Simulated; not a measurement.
**BH₃Br (doublet): wave-function methods side by side at distance B1–H4 along a hydrogen transfer = 1.542 Å, cc-pVDZ**

Aim: climb from Hartree-Fock through coupled cluster and multireference methods for BH₃Br (doublet) at one geometry and basis, and see what each rung misses.

Program: an electronic-structure code, Gaussian basis. Level of theory: cc-pVDZ, core rule «outside noble gas», up to 15 orbitals frozen. These are calculated values, not measurements.

The runs, in order: UHF; CCSD(T) on ROHF; CCSD(T) on UHF; BCCD(T) on ROHF; CISD; CCSDT(Q) on ROHF; CCSDT(Q) on UHF; CASSCF and MRCISD+Q, 3 electrons in 3 orbitals; CASSCF and NEVPT2, 3 electrons in 3 orbitals; CASSCF and NEVPT2, 13 electrons in 11 orbitals.

8 further runs of the same task are left out: 1 for a known fault of the program, 5 that didn't finish, 2 set aside as unsound or not needed.

**1. The geometry**

The geometry derives from fragments relaxed apart (PBE0/def2-TZVP) and kept rigid, so it is no stationary point. A hydrogen atom is moved between rigid fragments. No spin-orbit coupling is included. The filled d shell of Br may be among the frozen orbitals whatever the setting's name suggests; the logs give the count.

5 atoms, charge 0, spin multiplicity 2.

Atoms are counted from 1 here; the program's logs count them from 0.

Bond lengths: B1–H2 1.193 Å, B1–H3 1.193 Å. Angles: H2–B1–H3 120.0°.

In the tables R marks a restricted open-shell determinant and U an unrestricted one; 'valence' is the active space of 13 electrons in 11 orbitals; 'pair' is the active space of 3 electrons in 3 orbitals; energies count from the table's Hartree-Fock row.

**2. UHF**

in.yaml reads:

```yaml
crystal:
  periodic: [false, false, false]
  atoms:
    - {symbol: B, position_ang: [-3.018725, 0.000000, 0.000000]}
    - {symbol: H, position_ang: [-3.615459, 1.033571, 0.000000]}
    - {symbol: H, position_ang: [-3.615459, -1.033571, 0.000000]}
    - {symbol: H, position_ang: [-1.476725, 0.000000, 0.000000]}
    - {symbol: Br, position_ang: [0.518275, 0.000000, 0.000000]}
basis:
  gaussian: {orbitals: cc-pVDZ}
magnetization: {spin_polarized: true, initial_magnetization: 1}
hamiltonian: {xc: hf}
output: {orbitals: {seedname: orbitals}}
```

Started as:

```console
dft run in.yaml --threads 1 --pin off --events-out ev --progress --plain --max-ram 2393MiB
```

Standard output:

```text
Functional definition: HF
  name "HF"
  cite "Fock, Z. Phys. 61, 126 (1930) doi:10.1007/BF01340294"
  parent pbe
  exchange = exact_x
  correlation = 0
577 factors; integrals over basis functions are off by at most 1.3e-3 eV
mean field evaluation 1: about -70712.9889 eV, gradient 1.1e1 eV
mean field evaluation 2: about -70713.0032 eV, gradient 1.1e1 eV
mean field evaluation 4: about -70714.6168 eV, gradient 2.2e0 eV
mean field evaluation 8: about -70714.7970 eV, gradient 1.6e-1 eV
mean field evaluation 16: about -70713.0546 eV, gradient 9.2e0 eV
mean field evaluation 32: about -70713.9948 eV, gradient 4.3e-1 eV
mean field evaluation 64: about -70713.2590 eV, gradient 8.3e0 eV
mean field -70714.79797165 eV, -2598.7208932464 hartree, gradient 2.6e-5 eV, S^2 0.787942; 3 other end points of the search recorded, 0 dependent functions left out
reference -70714.79797165 eV, -2598.7208932464 hartree; 22, 21 occupied and 34, 35 virtual orbitals, 577 factors
Total energy: -70714.79797165 eV, -2598.7208932464 hartree
```

It took 1.2 s on 1 thread of Intel Xeon 6975P-C, shared host.

From the report: ⟨S²⟩ of the determinant 0.788 (pure doublet: 0.75).

**3. CCSD(T) on ROHF**

Edit in.yaml of step 2 so:

```diff
@@ -10,4 +10,4 @@
   gaussian: {orbitals: cc-pVDZ}
-magnetization: {spin_polarized: true, initial_magnetization: 1}
-hamiltonian: {xc: hf}
-output: {orbitals: {seedname: orbitals}}
+magnetization: {spin_polarized: false, initial_magnetization: 1}
+correlation: {method: ccsd_t, electrons: outside_noble_gas}
+output: {forces: true}
```

Same command.

Standard output, shortened:

```text
Functional definition: HF
  name "HF"
  cite "Fock, Z. Phys. 61, 126 (1930) doi:10.1007/BF01340294"
  parent pbe
[...]
577 factors; integrals over basis functions are off by at most 1.3e-3 eV
[...]
mean field -70714.60392814 eV, -2598.7137622789 hartree, gradient 2.9e-6 eV, S^2 0.750000; 12 other end points of the search recorded, 0 dependent functions left out
[...]
determinant -70714.60392814 eV, -2598.7137622789 hartree, with singles and doubles -70721.12573408 eV, -2598.9534342269 hartree
determinant -70713.89430796 eV, -2598.6876842186 hartree, with singles and doubles -70720.30650855 eV, -2598.9233282437 hartree
determinant -70713.88401941 eV, -2598.6873061211 hartree, with singles and doubles -70720.29692663 eV, -2598.9229761148 hartree
15 core orbitals not correlated: weight in the atoms' cores, before any rotation towards them, 1.000 or more for the frozen orbitals, at most 0.000 for the correlated occupied ones
reference -70714.60392814 eV, -2598.7137622789 hartree; 7, 6 occupied and 34, 35 virtual orbitals, 577 factors
second order -5.40358585 eV of doubles, -0.08819888 eV of singles
cycle   1  -6.52176468 eV  change    4.1e-5 eV  update   7.7e-4
[...]
cycle  10  -6.52199844 eV  change    1.8e-7 eV  update   1.4e-7
perturbative correction -0.10628058 eV, -0.0039057391 hartree
[...]
Total energy: -70721.23220715 eV, -2598.9573470399 hartree
Atom 0 at    -3.018725     0.000000     0.000000 Å, force     2.451723     0.000000    -0.000000 eV/Å
Atom 1 at    -3.615459     1.033571     0.000000 Å, force     0.182529     0.434392    -0.000000 eV/Å
Atom 2 at    -3.615459    -1.033571     0.000000 Å, force     0.182529    -0.434392     0.000000 eV/Å
Atom 3 at    -1.476725     0.000000     0.000000 Å, force    -2.501126     0.000000     0.000000 eV/Å
Atom 4 at     0.518275     0.000000     0.000000 Å, force    -0.315657     0.000000    -0.000000 eV/Å
Dipole moment:    -0.445185    -0.000000     0.000000 e Å
```

Wall time 8.5 s (1 thread of Intel Xeon 6975P-C, shared host).

From the report: correlation -6.6283 eV; T1 0.021; largest double amplitude 0.06.

**4. CCSD(T) on UHF**

Edit in.yaml of step 3 so:

```diff
@@ -10,3 +10,3 @@
   gaussian: {orbitals: cc-pVDZ}
-magnetization: {spin_polarized: false, initial_magnetization: 1}
+magnetization: {spin_polarized: true, initial_magnetization: 1}
 correlation: {method: ccsd_t, electrons: outside_noble_gas}
```

The command is unchanged.

Standard output, shortened:

```text
Functional definition: HF
  name "HF"
  cite "Fock, Z. Phys. 61, 126 (1930) doi:10.1007/BF01340294"
  parent pbe
[...]
577 factors; integrals over basis functions are off by at most 1.3e-3 eV
[...]
mean field -70714.79797165 eV, -2598.7208932464 hartree, gradient 9.1e-6 eV, S^2 0.787942; 12 other end points of the search recorded, 0 dependent functions left out
determinant -70714.79797165 eV, -2598.7208932464 hartree, with singles and doubles -70721.13097025 eV, -2598.9536266524 hartree
determinant -70713.99073633 eV, -2598.6912278958 hartree, with singles and doubles -70720.31070720 eV, -2598.9234825412 hartree
determinant -70713.98042491 eV, -2598.6908489579 hartree, with singles and doubles -70720.30112012 eV, -2598.9231302227 hartree
15 core orbitals not correlated: weight in the atoms' cores, before any rotation towards them, 1.000 or more for the frozen orbitals, at most 0.000 for the correlated occupied ones
reference -70714.79797165 eV, -2598.7208932464 hartree; 7, 6 occupied and 34, 35 virtual orbitals, 577 factors
second order -5.27847221 eV of doubles, -0.00000000 eV of singles
cycle   1  -6.33301425 eV  change   -1.6e-5 eV  update   5.6e-4
[...]
cycle  10  -6.33316185 eV  change    2.0e-7 eV  update   2.1e-7
perturbative correction -0.10187177 eV, -0.0037437184 hartree
[...]
Total energy: -70721.23300527 eV, -2598.9573763702 hartree
Atom 0 at    -3.018725     0.000000     0.000000 Å, force     2.456478     0.000000    -0.000000 eV/Å
Atom 1 at    -3.615459     1.033571     0.000000 Å, force     0.182518     0.433836    -0.000000 eV/Å
Atom 2 at    -3.615459    -1.033571     0.000000 Å, force     0.182518    -0.433836     0.000000 eV/Å
Atom 3 at    -1.476725     0.000000     0.000000 Å, force    -2.509951     0.000000     0.000000 eV/Å
Atom 4 at     0.518275     0.000000     0.000000 Å, force    -0.311563     0.000000    -0.000000 eV/Å
Dipole moment:    -0.444562     0.000000    -0.000000 e Å
```

Wall time 6.5 s (1 thread of Intel Xeon 6975P-C, shared host).

From the report: ⟨S²⟩ of the determinant 0.788 (pure doublet: 0.75); correlation -6.4350 eV; T1 0.013; largest double amplitude 0.06.

**5. BCCD(T) on ROHF**

Edit in.yaml of step 4 so:

```diff
@@ -10,4 +10,3 @@
   gaussian: {orbitals: cc-pVDZ}
-magnetization: {spin_polarized: true, initial_magnetization: 1}
-correlation: {method: ccsd_t, electrons: outside_noble_gas}
-output: {forces: true}
+magnetization: {spin_polarized: false, initial_magnetization: 1}
+correlation: {method: bccd_t, electrons: outside_noble_gas}
```

Same command.

Standard output, shortened:

```text
Functional definition: HF
  name "HF"
  cite "Fock, Z. Phys. 61, 126 (1930) doi:10.1007/BF01340294"
  parent pbe
[...]
577 factors; integrals over basis functions are off by at most 1.3e-3 eV
[...]
mean field -70714.60392814 eV, -2598.7137622789 hartree, gradient 2.9e-6 eV, S^2 0.750000; 12 other end points of the search recorded, 0 dependent functions left out
[...]
determinant -70714.60392814 eV, -2598.7137622789 hartree, with singles and doubles -70721.12573408 eV, -2598.9534342269 hartree
determinant -70713.89430796 eV, -2598.6876842186 hartree, with singles and doubles -70720.30650855 eV, -2598.9233282437 hartree
determinant -70713.88401941 eV, -2598.6873061211 hartree, with singles and doubles -70720.29692663 eV, -2598.9229761148 hartree
15 core orbitals not correlated: weight in the atoms' cores, before any rotation towards them, 1.000 or more for the frozen orbitals, at most 0.000 for the correlated occupied ones
reference -70714.60392814 eV, -2598.7137622789 hartree; 7, 6 occupied and 34, 35 virtual orbitals, 577 factors
second order -5.40358585 eV of doubles, -0.08819888 eV of singles
cycle   1  -6.52456926 eV  change   -2.8e-3 eV  update   5.9e-3
[...]
cycle   9  -6.52058331 eV  change    3.3e-7 eV  update   5.4e-6
perturbative correction -0.10734070 eV, -0.0039446978 hartree
Total energy: -70721.23185214 eV, -2598.9573339935 hartree
```

It took 4.5 s on 1 thread of Intel Xeon 6975P-C, shared host.

From the report: correlation -6.6279 eV; largest double amplitude 0.06.

**6. CISD**

Edit in.yaml of step 5 so:

```diff
@@ -11,2 +11,2 @@
 magnetization: {spin_polarized: false, initial_magnetization: 1}
-correlation: {method: bccd_t, electrons: outside_noble_gas}
+correlation: {active_space: {ras: {orbitals: [6, 1, 34], electrons: 13, max_holes: 2, max_particles: 2}, fixed_orbitals: true}}
```

Same command.

Standard output:

```text
Functional definition: HF
  name "HF"
  cite "Fock, Z. Phys. 61, 126 (1930) doi:10.1007/BF01340294"
  parent pbe
  exchange = exact_x
  correlation = 0
577 factors; integrals over basis functions are off by at most 1.3e-3 eV
mean field evaluation 1: about -70712.8660 eV, gradient 1.4e1 eV
mean field evaluation 2: about -70712.8801 eV, gradient 1.4e1 eV
mean field evaluation 4: about -70714.4386 eV, gradient 2.2e0 eV
mean field evaluation 8: about -70714.5902 eV, gradient 7.2e-1 eV
mean field evaluation 16: about -70713.7816 eV, gradient 4.8e0 eV
mean field evaluation 32: about -70713.9525 eV, gradient 5.1e-1 eV
mean field evaluation 64: about -70714.6030 eV, gradient 3.1e-1 eV
mean field -70714.60392814 eV, -2598.7137622789 hartree, gradient 2.9e-6 eV, S^2 0.750000; 12 other end points of the search recorded, 0 dependent functions left out
reference -70714.60392814 eV, -2598.7137622789 hartree; 22, 21 occupied and 34, 35 virtual orbitals, 577 factors
state -70720.59323635 eV, -2598.9338652960 hartree
Total energy: -70720.59323635 eV, -2598.9338652960 hartree
```

It took 3.5 s on 1 thread of Intel Xeon 6975P-C, shared host.

From the report: 29,323 determinants.

**7. CCSDT(Q) on ROHF**

Edit in.yaml of step 6 so:

```diff
@@ -11,2 +11,2 @@
 magnetization: {spin_polarized: false, initial_magnetization: 1}
-correlation: {active_space: {ras: {orbitals: [6, 1, 34], electrons: 13, max_holes: 2, max_particles: 2}, fixed_orbitals: true}}
+correlation: {method: ccsdt_q, electrons: outside_noble_gas}
```

Launched as before.

Standard output, shortened:

```text
Functional definition: HF
  name "HF"
  cite "Fock, Z. Phys. 61, 126 (1930) doi:10.1007/BF01340294"
  parent pbe
[...]
1040 factors; integrals over basis functions are off by at most 2.6e-7 eV
[...]
mean field -70714.60394735 eV, -2598.7137629852 hartree, gradient 2.8e-6 eV, S^2 0.750000; 12 other end points of the search recorded, 0 dependent functions left out
[...]
determinant -70714.60394735 eV, -2598.7137629852 hartree, with singles and doubles -70721.12574134 eV, -2598.9534344935 hartree
determinant -70713.89432498 eV, -2598.6876848439 hartree, with singles and doubles -70720.30651600 eV, -2598.9233285174 hartree
determinant -70713.88403566 eV, -2598.6873067185 hartree, with singles and doubles -70720.29693376 eV, -2598.9229763769 hartree
15 core orbitals not correlated: weight in the atoms' cores, before any rotation towards them, 1.000 or more for the frozen orbitals, at most 0.000 for the correlated occupied ones
reference -70714.60394735 eV, -2598.7137629852 hartree; 7, 6 occupied and 34, 35 virtual orbitals, 1040 factors
second order -5.40360121 eV of doubles, -0.08819873 eV of singles
cycle   1  -6.25252144 eV  change   -7.6e-1 eV  update   6.7e-2
[...]
cycle  17  -6.64919914 eV  change   -5.0e-7 eV  update   1.1e-6
perturbative correction -0.00762340 eV, -0.0002801548 hartree
Total energy: -70721.26076989 eV, -2598.9583967012 hartree
```

It took 33 s on 1 thread of Intel Xeon 6975P-C, shared host; peak memory 0.72 GiB.

From the report: correlation -6.6568 eV; T1 0.022; largest double amplitude 0.07.

(Part 1 of 2 ends here.)
